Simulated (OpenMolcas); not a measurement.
# Pa⁴⁺ among point charges: CASSCF levels and susceptibility

Aim: the splitting of the states of Pa⁴⁺ in the field of 8 point charges, its lowest levels with spin-orbit coupling and its magnetic susceptibility.

The numbers are computed with OpenMolcas 26.06 (state-averaged CASSCF, spin-orbit coupling by RASSI with atomic mean-field integrals), except any that are marked as measured or tabulated.

**1. The system**

| Item | Value |
| --- | --- |
| Species | Pa⁴⁺ (protactinium, Z = 91, 87 electrons) |
| Basis | ANO-RCC-VDZP [8s7p5d3f1g], 84 functions |
| Scalar Hamiltonian | DKH2, point nucleus |
| Inactive shells | 1s 2s 2p 3s 3p 3d 4s 4p 4d 4f 5s 5p 5d 6s 6p |
| Active space | 1 electron in 7 orbitals (5f) |
| Some configurations of this space | 5f |
| Orbitals | optimised for the highest spin of each parity, averaged over all roots |

Outer shells as boxes (Hund's rule):

5f
```
5f [↑ ][  ][  ][  ][  ][  ][  ]
```

The ion sits among 8 point charges of -1.5 e arranged as a square antiprism (D4d), 2.24 Å from the ion, with a polar angle of 63.0° against the regular 57.3°.

Each step is its own input file, run in one work folder so that later steps find the files of earlier ones. Labels, J, g values, rates, χT and fits are worked out afterwards by a script from the matrices that RASSI stores.

**2. One- and two-electron integrals**

Input file a.inp:

```
&GATEWAY
Coord
1

Pa 0.0 0.0 0.0
Basis=ANO-RCC-VDZP
Group=NoSym
NoMove
AngMom=0.0 0.0 0.0
AMFI
XField
8 Angstrom 0
1.844421 0.763984 1.015894 -1.500000
-0.763984 1.844421 1.015894 -1.500000
-1.844421 -0.763984 1.015894 -1.500000
0.763984 -1.844421 1.015894 -1.500000
1.844421 -0.763984 -1.015894 -1.500000
0.763984 1.844421 -1.015894 -1.500000
-1.844421 0.763984 -1.015894 -1.500000
-0.763984 -1.844421 -1.015894 -1.500000
&SEWARD
```

Command:

```sh
$ OMP_NUM_THREADS=1 MOLCAS_MEM=2252 MOLCAS_PROJECT=a pymolcas a.inp > a.log
```

What it wrote:

```text
Basis set label: PA.ANO-RCC...8S7P5D3F1G.

      Electronic valence basis set:
      ------------------
      Associated Effective Charge  91.000000 au
      Associated Actual Charge     91.000000 au
      Nuclear Model: Point charge

      Shell  nPrim  nBasis  Cartesian Spherical Contaminant
         s      27       8        X
         p      24       7        X
         d      18       5                 X
         f      14       3                 X
         g       6       1                 X
                  Relativistic Douglas-Kroll-Hess integrals:
                    - DKH order of Hamiltonian: 2
                    - DKH order of Properties : 0
                  Atomic mean-field integrals
```

**3. Reference wave functions, doublets, 7 roots**

Input file a.inp:

```
&RASSCF
FileOrb=start.orb
Symmetry=1
Spin=2
nActEl=1 0 0
Inactive=43
Ras2=7
CIRoot=7 7 1
SDav=7
CIMx=300
Iter=120 100
PrWF=0.3
OrbListing=Nothing
MaxOrb=0
>>> COPY $Project.JobIph JOB001
```

start.orb holds the contracted functions of the basis, ordered by shell, or the orbitals of the step before.

What it wrote:

```text
Wave function specifications:
      -----------------------------

      Number of closed shell electrons          86
      Number of electrons in active shells       1
      Max number of holes in RAS1 space          0
      Max nr of electrons in RAS3 space          0
      Number of inactive orbitals               43
      Number of active orbitals                  7
      Number of secondary orbitals              34
      Spin quantum number                      0.5
      State symmetry                             1
Orbital specifications:
      -----------------------

      Symmetry species                           1
                                                 a
      Frozen orbitals                            0
      Inactive orbitals                         43
      Active orbitals                            7
      RAS1 orbitals                              0
      RAS2 orbitals                              7
      RAS3 orbitals                              0
      Secondary orbitals                        34
      Deleted orbitals                           0
      Number of basis functions                 84
      Number of CSFs                             7
      Number of root(s) required                 7
      Iter CI   SX   CI       RASSCF       Energy    max ROT     max BLB   max BLB  Level Ln srch  Step   QN
          iter iter root      energy       change     param      element    value   shift minimum  type update
 Nr of preliminary CI iterations:   1
      Total energies have been shifted. Add               -27000.00 au
        1   1    9    0  -186.68030061    0.00E+00   1.25E-01*  41  56 1 -2.25E-01*  0.51   0.00    SX    NO
        2   1    9    0  -186.77410728   -9.38E-02*  3.24E-02   41  53 1  4.94E-02*  0.60   0.00    SX    NO
        3   1    9    0  -186.77955670   -5.45E-03*  1.86E-02   41  53 1  2.25E-02*  0.60   0.00    SX    NO
        4   1    8    0  -186.78028624   -7.30E-04*  1.15E-02   41  53 1  9.10E-03*  0.60   0.00    SX    NO
        5   1    8    0  -186.78043064   -1.44E-04*  1.05E-02   41  53 1  4.03E-03*  0.60   1.94    LS   YES
        6   1    7    0  -186.78047468   -4.40E-05* -3.80E-03   43  72 1  1.38E-03*  0.60   1.03    QN   YES
        7   1    7    0  -186.78048269   -8.01E-06* -3.82E-03   43  72 1  7.18E-04*  0.60   2.02    LS   YES
        8   1    6    0  -186.78048543   -2.74E-06*  1.40E-03   37  66 1  6.94E-04*  0.60   1.01    QN   YES
        9   1    6    0  -186.78048665   -1.22E-06*  1.10E-03   43  47 1  2.27E-04*  0.60   1.38    QN   YES
       10   1    6    0  -186.78048694   -2.97E-07*  4.67E-04   43  72 1 -9.97E-05   0.60   1.29    QN   YES
       11   1    6    0  -186.78048699   -4.50E-08* -2.04E-04   42  54 1  3.58E-05   0.60   1.32    QN   YES
       12   1    5    0  -186.78048700   -8.85E-09   1.17E-04   41  56 1  1.72E-05   0.60   1.37    QN   YES
      Convergence after 12 iterations
       13   1    5    0  -186.78048700   -1.83E-09   1.17E-04   43  72 1  9.23E-06   0.60   1.37    QN   YES
      Natural orbitals and occupation numbers for root  1
      sym 1:  -0.000000  -0.000000  -0.000000   1.000000   0.000000   0.000000   0.000000
      Natural orbitals and occupation numbers for root  2
      sym 1:  -0.000000   0.000000   1.000000   0.000000   0.000000   0.000000  -0.000000
      Natural orbitals and occupation numbers for root  3
      sym 1:   0.000000   0.000000  -0.000000   0.000000   1.000000  -0.000000  -0.000000
::    RASSCF root number  1 Total energy: -27186.79427364
::    RASSCF root number  2 Total energy: -27186.79095261
::    RASSCF root number  3 Total energy: -27186.79095261
::    RASSCF root number  4 Total energy: -27186.77640268
::    RASSCF root number  5 Total energy: -27186.77640268
::    RASSCF root number  6 Total energy: -27186.76721238
::    RASSCF root number  7 Total energy: -27186.76721238
```

**4. RASSI: spin-orbit coupling between the states**

Input file a.inp:

```
&RASSI
NrOfJobIphs=1 7
1 2 3 4 5 6 7
IphNames
JOB001
EJob
SpinOrbit
DIPRint=1.0
SOCoupling=1000.0
Subsets=2
Property=9
'ANGMOM' 1 'ANGMOM' 2 'ANGMOM' 3 'MLTPL  1' 1 'MLTPL  1' 2 'MLTPL  1' 3
'AMFI' 1 'AMFI' 2 'AMFI' 3
SOProperty=3
'ANGMOM' 1 'ANGMOM' 2 'ANGMOM' 3
```

What it wrote:

```text
SPIN-FREE ENERGIES:
  (Shifted by EMIN (a.u.) =     -27186.7942736409)

 SF State       Relative EMIN(au)   Rel lowest level(eV)    D:o, cm**(-1)      L_eff

     1             0.0000000000        0.0000000000              0.0000         3.0
     2             0.0033210266        0.0903697363            728.8811         3.0
     3             0.0033210266        0.0903697363            728.8811         3.0
     4             0.0178709589        0.4862935648           3922.2221         3.0
     5             0.0178709648        0.4862937251           3922.2234         3.0
     6             0.0270612559        0.7363742853           5939.2592         3.0
     7             0.0270612559        0.7363742853           5939.2592         3.0
     Dipole printing threshold changed to   1.00000000E+00

++ Dipole transition strengths (spin-free states):
   -----------------------------------------------
     for osc. strength at least  1.00000000E+00

  ( Max oscillator strength is only    1.6636808277656470E-005 )
--
Eigenvalues of complex Hamiltonian:
   -----------------------------------
  (Shifted by EMIN (a.u.) =     -27186.7942736409)

 SO State       Relative EMIN(au)   Rel lowest level(eV)    D:o, cm**(-1)     J-value

     1            -0.0145067385        0.0000000000              0.0000         2.4
     2            -0.0145067385        0.0000000000              0.0000         2.4
     3            -0.0044959973        0.2724061467           2197.1037         2.2
     4            -0.0044959973        0.2724061467           2197.1037         2.2
     5             0.0085727988        0.6280262040           5065.3729         1.2
     6             0.0085727988        0.6280262040           5065.3729         1.2
     7             0.0136996870        0.7675359403           6190.5949         3.4
     8             0.0136996870        0.7675359403           6190.5949         3.4
     9             0.0215172973        0.9802639518           7906.3620         3.1
    10             0.0215172973        0.9802639518           7906.3620         3.1
    11             0.0320887946        1.2679290500          10226.5375         2.6
    12             0.0320887946        1.2679290500          10226.5375         2.6
    13             0.0396306466        1.4731532978          11881.7826         1.4
    14             0.0396306466        1.4731532978          11881.7826         1.4
Weights of the five most important spin-orbit-free states for each spin-orbit state.

 SO State  Total energy (au)           Spin-free states, spin, and weights
 -------------------------------------------------------------------------------------------------------
    1        -0.014507       1 0.5  0.4857    2 0.5  0.2572    3 0.5  0.2572    6 0.5  0.0000    7 0.5  0.0000
    2        -0.014507       1 0.5  0.4857    2 0.5  0.2572    3 0.5  0.2572    6 0.5  0.0000    7 0.5  0.0000
    3        -0.004496       3 0.5  0.2704    2 0.5  0.2704    4 0.5  0.2296    5 0.5  0.2296    7 0.5  0.0000
    4        -0.004496       3 0.5  0.2704    2 0.5  0.2704    4 0.5  0.2296    5 0.5  0.2296    7 0.5  0.0000
    5         0.008573       6 0.5  0.3741    7 0.5  0.3741    5 0.5  0.1259    4 0.5  0.1259    3 0.5  0.0000
    6         0.008573       6 0.5  0.3741    7 0.5  0.3741    5 0.5  0.1259    4 0.5  0.1259    3 0.5  0.0000
    7         0.013700       1 0.5  0.5143    2 0.5  0.2428    3 0.5  0.2428    7 0.5  0.0000    5 0.5  0.0000
    8         0.013700       1 0.5  0.5143    2 0.5  0.2428    3 0.5  0.2428    7 0.5  0.0000    5 0.5  0.0000
    9         0.021517       4 0.5  0.2704    5 0.5  0.2704    3 0.5  0.2296    2 0.5  0.2296    6 0.5  0.0000
   10         0.021517       4 0.5  0.2704    5 0.5  0.2704    3 0.5  0.2296    2 0.5  0.2296    6 0.5  0.0000
   11         0.032089       5 0.5  0.3741    4 0.5  0.3741    6 0.5  0.1259    7 0.5  0.1259    3 0.5  0.0000
   12         0.032089       5 0.5  0.3741    4 0.5  0.3741    6 0.5  0.1259    7 0.5  0.1259    3 0.5  0.0000
```

These steps took 4.8 s in all on 1 thread of Arm Neoverse V1, shared host.

States without spin-orbit coupling:

```tsv
state	degeneracy	E (cm-1)	free-ion L (%)
doublet	1	0	F (100)
doublet	2	729	F (100)
doublet	2	3922	F (100)
doublet	2	5939	F (100)
```

With spin-orbit coupling:

| E (cm-1) | Degeneracy | 2S+1 | J | abs mJ (%) | g |
| --- | --- | --- | --- | --- | --- |
| 0.0 | 2 | 2 | 2.48 | 1/2 (100) | 0.97 2.47 2.47 |
| 2197 | 2 | 2 | 2.56 | 3/2 (100) | 0.00 0.00 3.07 |
| 5065 | 2 | 2 | 2.50 | 5/2 (100) | 0.00 0.00 4.47 |
| 6191 | 2 | 2 | 3.48 | 1/2 (100) | 1.03 4.47 4.47 |
| 7906 | 2 | 2 | 3.43 | 3/2 (100) | 0.00 0.00 2.90 |
| 10227 | 2 | 2 | 3.46 | 5/2 (100) | 0.00 0.00 5.47 |
| 11882 | 2 | 2 | 3.48 | 7/2 (100) | 0.00 0.00 7.97 |

Principal g values are given for doublets only; a zero marks a field direction without first-order Zeeman splitting.

Powder χT (cm³ K/mol): 0.41 at 2 K, 0.41 at 5 K, 0.41 at 10 K, 0.41 at 20 K, 0.42 at 50 K, 0.43 at 100 K, 0.44 at 150 K, 0.46 at 200 K, 0.47 at 250 K, 0.48 at 300 K.

Stevens parameters of the J = 5/2 multiplet, 5065 cm⁻¹ wide (cm⁻¹): B20 = 2.754e+02, B40 = -1.817e+00.

Orbitals of the lowest block (energies include the constant potential of the surroundings):

```tsv
shell	space	energy (hartree)	mean occupation	⟨r²⟩ (bohr²)
1s	inactive	-4148.0969	2.000	0.000241
2s	inactive	-778.7051	2.000	0.00396
2p	inactive	-655.4042	6.000	0.00350
3s	inactive	-197.9421	2.000	0.0258
3p	inactive	-162.9346	6.000	0.0273
3d	inactive	-129.3947	10.000	0.0230
4s	inactive	-50.6659	2.000	0.120
4p	inactive	-38.9691	6.000	0.138
4d	inactive	-26.1329	10.000	0.152
4f	inactive	-12.6765	14.000	0.153
5s	inactive	-10.5561	2.000	0.527
5p	inactive	-6.8345	6.000	0.658
5d	inactive	-2.4747	10.000	0.928
5f	RAS2		1.000	2.33
6s	inactive	-0.5219	2.000	2.54
6p	inactive	0.5282	6.000	3.51
```

**5. Outcome**

| quantity | value |
| --- | --- |
| method | CASSCF |
| spin-free ground state | doublet, 1-fold in its orbital part |
| first state of the same spin within the active space | doublet at 729 cm⁻¹ |
| lowest level | 2-fold, g = 0.97, 2.47, 2.47 |
| next level | 2197.1 cm⁻¹ |
| χT at 300 K | 0.48 cm³ K/mol |
| effective moment at 300 K | 1.95 μB |

What this shows: The spin-free ground state (doublet) comes to 100 % from free-ion F terms and keeps the highest spin of the shell. Point charges carry no covalency, so the field is a model and not that of real ligands.
